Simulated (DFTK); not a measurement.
# Ge2W (I4/mmm) in DFTK: reference runs

Aim: a first look at Ge2W with PBEsol, on the cell as given.

Everything below comes from runs of DFTK 0.8.2. Logs are shortened: lines on timing, memory, paths and dates and some standing lists are left out, and cuts for length are marked.

## 1. Starting point

Symmetry: I4/mmm, No. 139, tetragonal system. The conventional cell has a = 3.320 Å, b = 3.320 Å, c = 8.192 Å, α = 90.00°, β = 90.00°, γ = 90.00°. W (site symmetry 4/mmm) has 10 Ge at 2.72 to 2.73 Å as nearest neighbours. Around Ge (site symmetry 4mm) lie 5 Ge at 2.72 to 2.73 Å and 5 W at 2.72 to 2.73 Å.

## 2. Single point, PBEsol

File run.jl:

```julia
using DFTK
using PseudoPotentialData
using Unitful, UnitfulAtomic
using LinearAlgebra, Printf
include("save.jl")
disable_threading()

# lattice vectors are the columns
lattice = austrip(1u"Å") * [         -1.66           1.66           1.66;
                     1.66          -1.66           1.66;
                    4.096          4.096         -4.096]
symbols   = [:W, :Ge, :Ge]
positions = [[0.0, 0.0, 0.0],
             [0.6667, 0.6667, 0.0],
             [0.3333, 0.3333, 0.0]]
pseudopotentials = PseudoFamily("dojo.nc.sr.pbesol.v0_4_1.standard.upf")
elements = Dict(s => ElementPsp(s, pseudopotentials) for s in unique(symbols))
atoms    = [elements[s] for s in symbols]

build_model(lattice, positions; symmetries=true) =
    model_DFT(lattice, atoms, positions;
              functionals=PBEsol(),
              temperature=austrip(0.05u"eV"),
              smearing=Smearing.FermiDirac(),
              symmetries)
Ecut  = 39.0  # hartree
kgrid = [11, 11, 11]
tol   = 1e-6
to_GPa = ustrip(uconvert(u"GPa", 1u"hartree/bohr^3"))

model = build_model(lattice, positions)
basis = PlaneWaveBasis(model; Ecut, kgrid)
display(basis)
scfres = self_consistent_field(basis;
                               tol,
                               nbandsalg=AdaptiveBands(model; n_bands_converge=27))
display(scfres.energies)
@printf "Fermi level: %.6f eV\n" ustrip(auconvert(u"eV", something(scfres.εF, NaN)))
forces = compute_forces_cart(scfres)
println("Forces (eV/Å)")
for (s, f) in zip(symbols, forces)
    @printf "%-3s %12.6f %12.6f %12.6f\n" s ustrip.(auconvert.(u"eV/Å", f))...
end
stress = compute_stresses_cart(scfres)
println("Stress (GPa)")
display(round.(stress * to_GPa; digits=4))
println("Levels at the first k-point (eV): ", round.(ustrip.(auconvert.(u"eV", scfres.eigenvalues[1][1:scfres.n_bands_converge])); digits=4))
save_scf!(scfres; forces, stress)
```

Potentials or basis: dojo.nc.sr.pbesol.v0_4_1.standard.upf (PBEsol).

The run is started by

```
$ julia --threads=1 run.jl  # save.jl only writes the numbers to a file and isn't shown; printed stress counts tension as positive; times include loading and compiling
```

Log:

```text
PlaneWaveBasis discretization:

    Ecut                 : 39.0 Ha
    fft_size             : (54, 54, 54), 157464 total points
    kgrid                : MonkhorstPack([11, 11, 11])
    num.   red. kpoints  : 1331
    num. irred. kpoints  : 126

    Discretized Model(gga_x_pbe_sol+gga_c_pbe_sol, 3D):
        lattice (in Bohr)    : [-3.13695  , 3.13695   , 3.13695   ]
                               [3.13695   , -3.13695  , 3.13695   ]
                               [7.74032   , 7.74032   , -7.74032  ]
        unit cell volume     : 304.67 Bohr³

        atoms                : Ge₂W
        pseudopot. family    : PseudoFamily("dojo.nc.sr.pbesol.v0_4_1.standard.upf")

        num. electrons       : 42
        spin polarization    : none
        temperature          : 0.0018375 Ha
        smearing             : DFTK.Smearing.FermiDirac()

        terms                : Kinetic()
                               AtomicLocal()
                               AtomicNonlocal()
                               Ewald(nothing)
                               PspCorrection()
                               Hartree()
                               Xc(gga_x_pbe_sol, gga_c_pbe_sol)
                               Entropy()
n     Energy            log10(ΔE)   log10(Δρ)   Diag   Δtime
---   ---------------   ---------   ---------   ----   ------
  1   -254.2274442798                   -0.91    6.3    95.5s
  2   -254.2345925235       -2.15       -1.31    1.1    40.9s
  3   -254.2366679255       -2.68       -1.66    2.9    59.0s
  4   -254.2369512968       -3.55       -2.18    1.1    39.4s
  5   -254.2369686014       -4.76       -2.68    2.7    46.3s
  6   -254.2369713892       -5.55       -2.74    2.3    54.7s
  7   -254.2369723712       -6.01       -3.72    1.0    41.1s
  8   -254.2369724921       -6.92       -3.95    3.2    71.9s
  9   -254.2369724954       -8.47       -4.15    1.0    42.9s
 10   -254.2369724974       -8.70       -4.68    2.0    59.1s
 11   -254.2369724976       -9.79       -5.66    1.3    52.2s
 12   -254.2369724976      -10.70       -5.85    3.6    87.9s
 13   -254.2369724976      -12.07       -6.46    1.0    47.7s
Energy breakdown (in Ha):
    Kinetic             154.7663711
    AtomicLocal         -142.9243937
    AtomicNonlocal      -81.9738710
    Ewald               -181.7311612
    PspCorrection       10.0975616
    Hartree             47.3307600
    Xc                  -59.8019433
    Entropy             -0.0002961

    total               -254.236972497594
Fermi level: 12.075627 eV
Forces (eV/Å)
W       0.000000    -0.000000    -0.000000
Ge      0.000000     0.000000    -0.603834
Ge     -0.000000    -0.000000     0.603834
Stress (GPa)
3×3 StaticArraysCore.SMatrix{3, 3, Float64, 9} with indices SOneTo(3)×SOneTo(3):
  2.1511  0.0     -0.0
  0.0     2.1511  -0.0
 -0.0     0.0      1.6953
Levels at the first k-point (eV): [-61.9827, -26.2029, -26.1628, -26.1628, -12.7792, -12.7735, -12.7277, -12.7241, -12.7241, -12.699, -12.6709, -12.6709, -12.6667, -12.6187, -2.0734, 5.8022, 7.1721, 9.2776, 9.474, 9.474, 12.836, 14.2285, 15.6236, 15.6236, 16.0326, 16.7926, 17.3169]
```

It took 20 min on 1 thread of Intel Xeon at 2.70GHz, shared host; peak memory 4 GiB.

Results:

```
Free energy            : -6918.1405 eV
Pressure               : -2.0 GPa
Largest force          : 0.604 eV/Å
Band gap on the k mesh : none (metal or under the smearing width)
```

Forces in eV/Å, atoms in the order of the input:
```
W    0.000  0.000  0.000
Ge   0.000  0.000 -0.604
Ge   0.000  0.000  0.604
```

Levels at points of the mesh, in eV from the Fermi level:
```
           k point  band 17  band 18  band 19  band 20  band 21  band 22  band 23  band 24  band 25  band 26
(0.00, 0.00, 0.00)    -4.90    -2.80    -2.60    -2.60     0.76     2.15     3.55     3.55     3.96     4.72
```

Caveat: the cell's inner coordinates are idealised or old, which leaves forces on the atoms. Spin-orbit coupling is left out, which matters for the levels of W.
